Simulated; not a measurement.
# Be(CCH)2 (C4H2Be): single points with varied inputs

How do the results and run time of Be(CCH)2 (C4H2Be) respond when the settings are drawn wide?

Program: an electronic-structure code, Gaussian basis. Level of theory: the settings change from run to run. These are calculated values, not measurements.

### Step 1. The geometry

The structure was relaxed beforehand with r2SCAN-D4/def2-SVP.

7 atoms, charge 0, spin multiplicity 1.

Atoms are counted from 1 here; the program's logs count them from 0.

Bond lengths: Be1–C2 1.634 Å, Be1–C5 1.634 Å, C2–C3 1.227 Å, C3–H4 1.077 Å, C5–C6 1.227 Å, C6–H7 1.077 Å. Angles: C2–Be1–C5 179.9°, Be1–C2–C3 179.9°, C2–C3–H4 179.9°, Be1–C5–C6 179.8°, C5–C6–H7 179.9°.

Coordinates:

| atom | x (Å) | y (Å) | z (Å) |
| --- | --- | --- | --- |
| Be1 | 0.0004 | 0.0054 | 0.0000 |
| C2 | 0.0022 | -0.0069 | 1.6343 |
| C3 | 0.0034 | -0.0186 | 2.8609 |
| H4 | 0.0053 | -0.0280 | 3.9377 |
| C5 | -0.0013 | 0.0143 | -1.6342 |
| C6 | -0.0031 | 0.0161 | -2.8609 |
| H7 | -0.0069 | 0.0178 | -3.9378 |

### Step 2. r2SCANh/def2-TZVPP

Options: coordinates scaled by 1.05, a grid of angular degree 47, finite nuclei, D3(BJ) dispersion.

in.yaml reads:

```yaml
crystal:
  periodic: [false, false, false]
  atoms:
    - {symbol: Be, position_ang: [0.000454, 0.005695, 0.000032]}
    - {symbol: C, position_ang: [0.002297, -0.007238, 1.716002]}
    - {symbol: C, position_ang: [0.003581, -0.019525, 3.003908]}
    - {symbol: H, position_ang: [0.005540, -0.029445, 4.134584]}
    - {symbol: C, position_ang: [-0.001397, 0.014975, -1.715962]}
    - {symbol: C, position_ang: [-0.003243, 0.016900, -3.003925]}
    - {symbol: H, position_ang: [-0.007244, 0.018639, -4.134639]}
basis:
  gaussian: {orbitals: def2-TZVPP, final_grid: {core_spheres: 20, valence_spheres: 16, degree: 47}, nuclear_model: gaussian}
hamiltonian: {xc: {name: r2SCANh}, dispersion: d3bj}
```

Command:

```
> dft run in.yaml --threads 4 --pin off --events-out ev --progress --plain --max-ram 3916MiB
```

Standard output:

```text
Warning: the engine holds no damping parameters fitted to this dispersion correction and functional, so the run takes those fitted to r2scanh beside the three-body term, which d3bj leaves out (hamiltonian.dispersion, under Limitations)
Functional definition: r2SCANh
  name "r2SCANh"
  cite "Bursch, Neugebauer, Ehlert & Grimme, J. Chem. Phys. 156, 134105 (2022) doi:10.1063/5.0086040"
  cite "Furness, Kaplan, Ning, Perdew & Sun, J. Phys. Chem. Lett. 11, 8208 (2020) doi:10.1021/acs.jpclett.0c02405"
  cite "Furness, Kaplan, Ning, Perdew & Sun, J. Phys. Chem. Lett. 11, 9248 (2020) doi:10.1021/acs.jpclett.0c03077"
  parent r2scan
  parameter a = 0.1
  parameter k0 = 0.174
  parameter k1 = 0.065
  parameter a1 = 4.9479
  exchange = (1 - a)*r2scan_x(k0 = k0, k1 = k1, a1 = a1) + a*exact_x
  correlation = r2scan_c
979 factors; their error is unknown
mean field evaluation 1: about -4567.8564 eV, gradient 5.7e1 eV
mean field evaluation 2: about -4561.8415 eV, gradient 7.1e1 eV
mean field evaluation 4: about -4575.9934 eV, gradient 1.2e1 eV
mean field evaluation 8: about -4576.3349 eV, gradient 2.4e-2 eV
mean field evaluation 16: about -4576.3273 eV, gradient 5.2e-5 eV
mean field -4576.32727516 eV, -168.1769254162 hartree, gradient 5.2e-5 eV, S^2 0.000000; 0 other end points of the search recorded, 0 dependent functions left out
reference -4576.32728610 eV, -168.1769258183 hartree; 15, 15 occupied and 156, 156 virtual orbitals, 979 factors
Total energy: -4576.36152083 eV, -168.1781839213 hartree
```

It took 1.9 s on 4 threads of Arm Neoverse V2, shared host.

### Step 3. PBE0-DH/6-31G*

This run has atoms shaken by 0.08 Å.

in.yaml reads:

```yaml
crystal:
  periodic: [false, false, false]
  atoms:
    - {symbol: Be, position_ang: [-0.039471, -0.063918, 0.091930]}
    - {symbol: C, position_ang: [0.033120, -0.002949, 1.608434]}
    - {symbol: C, position_ang: [0.048503, -0.031672, 2.801286]}
    - {symbol: H, position_ang: [-0.004363, 0.032278, 3.851609]}
    - {symbol: C, position_ang: [0.117286, -0.006588, -1.761177]}
    - {symbol: C, position_ang: [-0.037216, -0.006313, -2.758785]}
    - {symbol: H, position_ang: [0.008862, -0.029375, -3.815956]}
basis:
  gaussian: {orbitals: "6-31G*"}
hamiltonian: {xc: {name: PBE0-DH}}
output: {forces: true}
```

Same command.

Standard output, cut to the lines that bear on the results:

```text
Functional definition: PBE0-DH
  name "PBE0-DH"
  cite "Brémond & Adamo, J. Chem. Phys. 135, 024106 (2011) doi:10.1063/1.3604569"
  cite "Perdew, Burke & Ernzerhof, Phys. Rev. Lett. 77, 3865 (1996) doi:10.1103/PhysRevLett.77.3865"
[...]
777 factors; integrals over basis functions are off by at most 7.5e-4 eV
[...]
mean field -4565.90678732 eV, -167.7939795512 hartree, gradient 3.2e-6 eV, S^2 0.000000; 0 other end points of the search recorded, 0 dependent functions left out
4 core orbitals not correlated: weight in the atoms' cores, before any rotation towards them, 1.000 or more for the frozen orbitals, at most 0.000 for the correlated occupied ones
reference -4565.90680250 eV, -167.7939801093 hartree; 11, 11 occupied and 64, 64 virtual orbitals, 777 factors
second order -17.26689012 eV of doubles, -0.00000000 eV of singles
[...]
Total energy: -4568.06516377 eV, -167.8732984228 hartree
Atom 0 at    -0.039471    -0.063918     0.091930 Å, force     0.657480     0.185917    -5.853717 eV/Å
Atom 1 at     0.033120    -0.002949     1.608434 Å, force    -0.053070    -0.102537     0.236408 eV/Å
Atom 2 at     0.048503    -0.031672     2.801286 Å, force    -0.131364     0.209779     2.193642 eV/Å
Atom 3 at    -0.004363     0.032278     3.851609 Å, force     0.111014    -0.103005     0.555137 eV/Å
Atom 4 at     0.117286    -0.006588    -1.761177 Å, force     4.756613    -0.205493    42.817936 eV/Å
Atom 5 at    -0.037216    -0.006313    -2.758785 Å, force    -4.913848    -0.047175   -39.751420 eV/Å
Atom 6 at     0.008862    -0.029375    -3.815956 Å, force    -0.426825     0.062515    -0.197986 eV/Å
Dipole moment:    -0.102258    -0.037411     0.333940 e Å
```

Wall time 1.3 s (4 threads of Arm Neoverse V2, shared host).

Largest force 43.082 eV/Å, dipole 1.69 D.

### Step 4. B3LYP5/x2c-TZVPPall

in.yaml reads:

```yaml
crystal:
  periodic: [false, false, false]
  atoms:
    - {symbol: Be, position_ang: [0.000432, 0.005424, 0.000030]}
    - {symbol: C, position_ang: [0.002188, -0.006894, 1.634287]}
    - {symbol: C, position_ang: [0.003411, -0.018596, 2.860865]}
    - {symbol: H, position_ang: [0.005277, -0.028043, 3.937699]}
    - {symbol: C, position_ang: [-0.001330, 0.014262, -1.634249]}
    - {symbol: C, position_ang: [-0.003088, 0.016095, -2.860881]}
    - {symbol: H, position_ang: [-0.006899, 0.017752, -3.937752]}
basis:
  gaussian: {orbitals: x2c-TZVPPall}
hamiltonian: {xc: {name: B3LYP5}}
scf: {omitted_lower_state_checks: [starts]}
output: {forces: true}
```

The command is unchanged.

Standard output, cut to the lines that bear on the results:

```text
Functional definition: B3LYP5
  name "B3LYP5"
  cite "Stephens, Devlin, Chabalowski & Frisch, J. Phys. Chem. 98, 11623 (1994) doi:10.1021/j100096a001"
  cite "Becke, Phys. Rev. A 38, 3098 (1988) doi:10.1103/PhysRevA.38.3098"
  cite "Lee, Yang & Parr, Phys. Rev. B 37, 785 (1988) doi:10.1103/PhysRevB.37.785"
  cite "Vosko, Wilk & Nusair, Can. J. Phys. 58, 1200 (1980) doi:10.1139/p80-159"
[...]
979 factors; their error is unknown
[...]
mean field -4579.49987141 eV, -168.2935161777 hartree, gradient 2.2e-5 eV, S^2 0.000000; 0 other end points of the search recorded, 0 dependent functions left out
[...]
reference -4579.50012508 eV, -168.2935254999 hartree; 15, 15 occupied and 156, 156 virtual orbitals, 979 factors
Total energy: -4579.50012508 eV, -168.2935254999 hartree
Relativity: scalar
Atom 0 at     0.000432     0.005424     0.000030 Å, force     0.000706    -0.000104     0.000005 eV/Å
Atom 1 at     0.002188    -0.006894     1.634287 Å, force     0.000354    -0.014889     1.378161 eV/Å
Atom 2 at     0.003411    -0.018596     2.860865 Å, force     0.001476     0.013090    -1.007250 eV/Å
Atom 3 at     0.005277    -0.028043     3.937699 Å, force    -0.001993     0.003286    -0.476924 eV/Å
Atom 4 at    -0.001330     0.014262    -1.634249 Å, force    -0.000340    -0.001977    -1.378267 eV/Å
Atom 5 at    -0.003088     0.016095    -2.860881 Å, force    -0.005398     0.000641     1.007283 eV/Å
Atom 6 at    -0.006899     0.017752    -3.937752 Å, force     0.005195    -0.000045     0.476993 eV/Å
Dipole moment:    -0.000480    -0.000814    -0.000003 e Å
Checks for a lower state left out: starts
```

Run time: 1.4 s. Hardware: 4 threads of Arm Neoverse V2, shared host.

Largest force 1.378 eV/Å, dipole 0.00 D.

### Step 5. wB97X-V/6-31G

This run has charge -1, multiplicity 2, a point charge of 1.00 e beside it, relativity set to scalar, high accuracy.

in.yaml, as its differences from that of step 4:

```diff
@@ -11,4 +11,7 @@
 basis:
-  gaussian: {orbitals: x2c-TZVPPall}
-hamiltonian: {xc: {name: B3LYP5}}
+  gaussian: {orbitals: 6-31G, point_charges: [{charge: 1.00, position_ang: [4.586, 0.802, 0.278]}]}
+total_charge: -1
+magnetization: {spin_polarized: true, initial_magnetization: 1}
+hamiltonian: {xc: {name: wB97X-V}, pseudopotentials: {relativity: scalar}}
+accuracy: high
 scf: {omitted_lower_state_checks: [starts]}
```

Same command.

Standard output, cut to the lines that bear on the results:

```text
Functional definition: wB97X-V
  name "wB97X-V"
  cite "Mardirossian & Head-Gordon, Phys. Chem. Chem. Phys. 16, 9904 (2014) doi:10.1039/C3CP54374A"
  cite "Becke, J. Chem. Phys. 107, 8554 (1997) doi:10.1063/1.475007"
  cite "Vydrov & Van Voorhis, J. Chem. Phys. 133, 244103 (2010) doi:10.1063/1.3521275"
[...]
      + integral(e_c_pw_opposite_spin*poly(b97_u_opposite, cos0, cos1)) + vv10(b, c)
[...]
1157 factors; integrals over basis functions are off by at most 3.0e-9 eV
320 factors; integrals over basis functions are off by at most 1.4e-9 eV
[...]
mean field -4580.02015235 eV, -168.3126361496 hartree, gradient 6.6e-8 eV, S^2 0.766146; 0 other end points of the search recorded, 0 dependent functions left out
[...]
reference -4580.02015230 eV, -168.3126361478 hartree; 16, 15 occupied and 33, 34 virtual orbitals, 1157 factors
Total energy: -4580.02015230 eV, -168.3126361478 hartree
Relativity: scalar
Atom 0 at     0.000432     0.005424     0.000030 Å, force     0.832527     0.149048     0.027396 eV/Å
Atom 1 at     0.002188    -0.006894     1.634287 Å, force    -0.185882    -0.025487    -1.058646 eV/Å
Atom 2 at     0.003411    -0.018596     2.860865 Å, force     0.178733     0.018870     1.662391 eV/Å
Atom 3 at     0.005277    -0.028043     3.937699 Å, force    -0.046830    -0.005502    -0.368794 eV/Å
Atom 4 at    -0.001330     0.014262    -1.634249 Å, force    -0.191289    -0.041409     0.949591 eV/Å
Atom 5 at    -0.003088     0.016095    -2.860881 Å, force     0.136275     0.031038    -1.552241 eV/Å
Atom 6 at    -0.006899     0.017752    -3.937752 Å, force    -0.028360    -0.005575     0.370409 eV/Å
Dipole moment:    -0.273653    -0.049875    -0.036129 e Å
Checks for a lower state left out: starts
```

It took 27 s on 4 threads of Arm Neoverse V2, shared host.

Largest force 1.672 eV/Å, ⟨S²⟩ 0.766.

### Step 6. The runs in one table

| level | charge | multiplicity | geometry | functions | energy (eV) | time |
| --- | --- | --- | --- | --- | --- | --- |
| r2SCANh/def2-TZVPP | 0 | 1 | scaled | 171 | -4576.362 | 1.9 s |
| PBE0-DH/6-31G* | 0 | 1 | shaken | 79 | -4568.065 | 1.3 s |
| B3LYP5/x2c-TZVPPall | 0 | 1 | relaxed | 171 | -4579.500 | 1.4 s |
| wB97X-V/6-31G | -1 | 2 | relaxed, point charge | 49 | -4580.020 | 27 s |

### Step 7. Summary of results

| quantity | value |
| --- | --- |
| runs | 4 |
| quickest | PBE0-DH/6-31G*, 1.3 s |
| slowest | wB97X-V/6-31G, 27 s |

What this shows: The runs differ in state or geometry as well as level, so their energies can't be set against each other. wB97X-V/6-31G took 21 times as long as PBE0-DH/6-31G*. The jobs differ in tasks and options as well as level. At the r2SCAN-D4/def2-SVP geometry and in the same state, the sound runs without point charges leave forces up to 1.38 eV/Å (B3LYP5/x2c-TZVPPall), against 43.1 eV/Å where the atoms were moved.
